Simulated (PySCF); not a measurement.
# ZnO: the SCF solver's settings

Aim: find out which solver settings change the answer for ZnO.

Computed with PySCF 2.14.0. Level: each script names its method and basis.

### 1 Starting geometry

ZnO: 2 atoms, charge 0, spin multiplicity 1.

Bond lengths: Zn1–O2 1.582 Å.

### 2 The base run

Input file input.py:

```python
from pyscf import gto, dft

mol = gto.M(
    atom='Zn 0 0 0; O 0 0 1.582',
    basis='jorge-dzp-dkh',
    charge=0,
    spin=0,
    verbose=4,
)
mf = dft.RKS(mol, xc='lc_wpbe')
mf = mf.sfx2c1e()
mf.kernel()
mf.stability(internal=True, external=True)
mf.dip_moment()
print('orbital energies (hartree):', mf.mo_energy[..., max(0, mol.nelec[1]-3):mol.nelec[0]+3].round(4))
```

On the command line:

```sh
> python input.py
```

Its log is not repeated here.

Base result: E(SCF) = -1870.631418 Eh, 12 cycles, μ = 5.85 D, internal stable; real -> complex stable; RHF/RKS -> UHF/UKS unstable.

The bond length is a typed value, not an optimised one.

### 3 Convergence threshold 1e-11 hartree

Run 1 changes convergence threshold: default → 1e-11 hartree.

Edit input.py of step 2 so:

```diff
@@ -11,2 +11,3 @@
 mf = mf.sfx2c1e()
+mf.conv_tol = 1e-11
 mf.kernel()
```

On the command line:

```sh
> python input.py
```

Log, cut to the lines that bear on the results:

```text
[lines on the frontier levels of each cycle are left out]
PySCF version 2.14.0

[INPUT] verbose = 4
[INPUT] num. atoms = 2
[INPUT] num. electrons = 38
[INPUT] charge = 0
[INPUT] spin (= nelec alpha-beta = 2S) = 0
[INPUT] symmetry False subgroup None
[INPUT] Mole.unit = angstrom
[INPUT] Symbol           X                Y                Z      unit          X                Y                Z       unit  Magmom
[INPUT]  1 Zn     0.000000000000   0.000000000000   0.000000000000 AA    0.000000000000   0.000000000000   0.000000000000 Bohr   0.0
[INPUT]  2 O      0.000000000000   0.000000000000   1.582000000000 AA    0.000000000000   0.000000000000   2.989546729062 Bohr   0.0

nuclear repulsion = 80.2797285845765
number of shells = 24
number of NR pGTOs = 112
number of NR cGTOs = 58
basis = jorge-dzp-dkh
ecp = {}

******** <class 'pyscf.x2c.sfx2c1e.sfX2C1eRKS'> ********
method = sfX2C1eRKS
initial guess = minao
damping factor = 0
level_shift factor = 0
DIIS = <class 'pyscf.scf.diis.CDIIS'>
diis_start_cycle = 1
diis_space = 8
diis_damp = 0
SCF conv_tol = 1e-11
SCF conv_tol_grad = None
SCF max_cycles = 50
direct_scf = True
direct_scf_tol = 1e-13
XC library pyscf.dft.libxc version 7.0.0
    S. Lehtola, C. Steigemann, M. J.T. Oliveira, and M. A.L. Marques.,  SoftwareX 7, 1–5 (2018)
XC functionals = lc_wpbe
    O. A. Vydrov and G. E. Scuseria.,  J. Chem. Phys. 125, 234109 (2006)
radial grids:
    Treutler-Ahlrichs [JCP 102, 346 (1995); DOI:10.1063/1.469408] (M4) radial grids

becke partition: Becke, JCP 88, 2547 (1988); DOI:10.1063/1.454033
pruning grids: <function nwchem_prune>
grids dens level: 3
symmetrized grids: False
atomic radii adjust function: <function treutler_atomic_radii_adjust>
small_rho_cutoff = 0

******** <class 'pyscf.x2c.sfx2c1e.SpinFreeX2CHelper'> ********
approx = 1e
xuncontract = 1
Set gradient conv threshold to 3.16228e-06
Initial guess from minao.
tot grids = 34728
init E= -1870.72700202226
cycle= 1 E= -1870.31115628871  delta_E= 0.416  |g|= 1.28  |ddm|= 1.85
cycle= 2 E= -1868.08661966347  delta_E= 2.22  |g|= 3.35  |ddm|= 2.71
cycle= 3 E= -1870.61090522097  delta_E= -2.52  |g|= 0.393  |ddm|= 2.12
cycle= 4 E= -1870.62339633829  delta_E= -0.0125  |g|= 0.257  |ddm|= 0.329
cycle= 5 E= -1870.63122406406  delta_E= -0.00783  |g|= 0.0296  |ddm|= 0.118
cycle= 6 E= -1870.63137486804  delta_E= -0.000151  |g|= 0.0131  |ddm|= 0.0194
cycle= 7 E= -1870.63141695034  delta_E= -4.21e-05  |g|= 0.00107  |ddm|= 0.0102
cycle= 8 E= -1870.63141765759  delta_E= -7.07e-07  |g|= 0.000361  |ddm|= 0.00193
cycle= 9 E= -1870.63141772465  delta_E= -6.71e-08  |g|= 0.000118  |ddm|= 0.000685
cycle= 10 E= -1870.6314183069  delta_E= -5.82e-07  |g|= 5.37e-05  |ddm|= 0.000242
cycle= 11 E= -1870.6314183092  delta_E= -2.3e-09  |g|= 1.02e-05  |ddm|= 0.000143
cycle= 12 E= -1870.6314183094  delta_E= -2.05e-10  |g|= 2.28e-06  |ddm|= 5.54e-05
cycle= 13 E= -1870.63141830941  delta_E= -6.14e-12  |g|= 1.22e-06  |ddm|= 8.58e-06
Extra cycle  E= -1870.63141830941  delta_E= -1.14e-12  |g|= 1.53e-06  |ddm|= 1.96e-06
converged SCF energy = -1870.63141830941
rhf_internal: lowest eigs of H = [0.28048497 0.28048665 0.5875622 ]
<class 'pyscf.x2c.sfx2c1e.sfX2C1eRKS'> wavefunction is stable in the internal stability analysis
rhf_real2complex: lowest eigs of H = [0.04536624 0.04536685 0.11640357]
<class 'pyscf.x2c.sfx2c1e.sfX2C1eRKS'> wavefunction is stable in the real -> complex stability analysis
rhf_external: lowest eigs of H = [-0.0094892   0.00828109  0.00828624]
<class 'pyscf.x2c.sfx2c1e.sfX2C1eRKS'> wavefunction has an RHF/RKS -> UHF/UKS instability
Dipole moment(X, Y, Z, Debye): -0.00000,  0.00000, -5.84577
orbital energies (hartree): [-0.4022 -0.3584 -0.3584 -0.0633  0.0755  0.0755]
```

Wall time 21 s (1 thread, shared host).

This run: E(SCF) = -1870.631418 Eh (no change), 13 cycles, μ = 5.85 D, internal stable; real -> complex stable; RHF/RKS -> UHF/UKS unstable.

### 4 Second-order solver on

Run 2 changes second-order solver: off → on.

Edit input.py of step 2 so:

```diff
@@ -11,2 +11,3 @@
 mf = mf.sfx2c1e()
+mf = mf.newton()
 mf.kernel()
```

On the command line:

```sh
> python input.py
```

Log:

```text
[... 20 set-up lines left out, the same as in an earlier log ...]
******** <class 'pyscf.soscf.newton_ah.SecondOrdersfX2C1eRKS'> ********
method = SecondOrdersfX2C1eRKS
[... 7 set-up lines left out, the same as in an earlier log ...]
SCF conv_tol = 1e-09
[... 21 set-up lines left out, the same as in an earlier log ...]
******** <class 'pyscf.x2c.sfx2c1e.sfX2C1eRKS'> Newton solver flags ********
SCF tol = 1e-09
conv_tol_grad = None
max. SCF cycles = 50
[... 2 set-up lines left out, the same as in an earlier log ...]
max_cycle_inner = 12
max_stepsize = 0.05
ah_start_tol = 1e+09
ah_level_shift = 0
ah_conv_tol = 1e-12
ah_lindep = 1e-14
ah_start_cycle = 1
ah_max_cycle = 40
ah_grad_trust_region = 2.5
kf_interval = 4
kf_trust_region = 5
canonicalization = True
Set conv_tol_grad to 3.16228e-05
[... 2 set-up lines left out, the same as in an earlier log ...]
Initial guess E= -1870.31115628871  |g|= 1.27969
macro= 0  E= -1870.57160822915  delta_E= -0.260452  |g|= 1.89789  3 KF 15 JK
macro= 1  E= -1870.62772053655  delta_E= -0.0561123  |g|= 0.548574  3 KF 16 JK
macro= 2  E= -1870.63141788954  delta_E= -0.00369735  |g|= 0.00340975  4 KF 13 JK
macro= 3  E= -1870.6314183094  delta_E= -4.19866e-07  |g|= 5.53948e-05  2 KF 9 JK
macro= 4  E= -1870.6314183094  delta_E= 4.54747e-13  |g|= 9.02219e-06  1 KF 2 JK
Canonicalize SCF orbitals
macro X = 5  E=-1870.6314183094  |g|= 9.02219e-06  total 14 KF 61 JK
converged SCF energy = -1870.6314183094
rhf_internal: lowest eigs of H = [0.28048694 0.28048823 0.58756447]
<class 'pyscf.soscf.newton_ah.SecondOrdersfX2C1eRKS'> wavefunction is stable in the internal stability analysis
rhf_real2complex: lowest eigs of H = [0.04536646 0.04536703 0.11638967]
<class 'pyscf.soscf.newton_ah.SecondOrdersfX2C1eRKS'> wavefunction is stable in the real -> complex stability analysis
rhf_external: lowest eigs of H = [-0.00948927  0.00828125  0.00828631]
<class 'pyscf.soscf.newton_ah.SecondOrdersfX2C1eRKS'> wavefunction has an RHF/RKS -> UHF/UKS instability
Dipole moment(X, Y, Z, Debye): -0.00000,  0.00000, -5.84576
orbital energies (hartree): [-0.4022 -0.3584 -0.3584 -0.0633  0.0755  0.0755]
```

Run time: 30 s. Hardware: 1 thread, shared host.

Result: E(SCF) = -1870.631418 Eh (no change), 5 macro-iterations, μ = 5.85 D, internal stable; real -> complex stable; RHF/RKS -> UHF/UKS unstable.

### 5 All runs together

```
                                run  E(SCF) (hartree)  from base (eV)   cycles  gap (eV)  SCF dipole (D)                 after the SCF
                               base      -1870.631418               0       12      8.03            5.85  unstable: RHF/RKS -> UHF/UKS
convergence threshold 1e-11 hartree      -1870.631418          0.0000       13      8.03            5.85  unstable: RHF/RKS -> UHF/UKS
             second-order solver on      -1870.631418          0.0000  5 macro      8.03            5.85  unstable: RHF/RKS -> UHF/UKS
```

Wall time on 1 thread, shared host, start-up included: base 21 s; convergence threshold 1e-11 hartree 21 s; second-order solver on 30 s.

Distance from each run's final energy (log10 hartree) by cycle:

```
                                run  cycle 1  cycle 2  cycle 3  cycle 5  cycle 8  cycle 12
                               base     -0.5      0.4     -1.7     -3.7     -6.2     -11.0
convergence threshold 1e-11 hartree     -0.5      0.4     -1.7     -3.7     -6.2     -11.0
             second-order solver on     -1.2     -2.4     -6.4    < -11     done      done
```

With convergence threshold 1e-11 hartree or second-order solver on the SCF ends at the base energy.
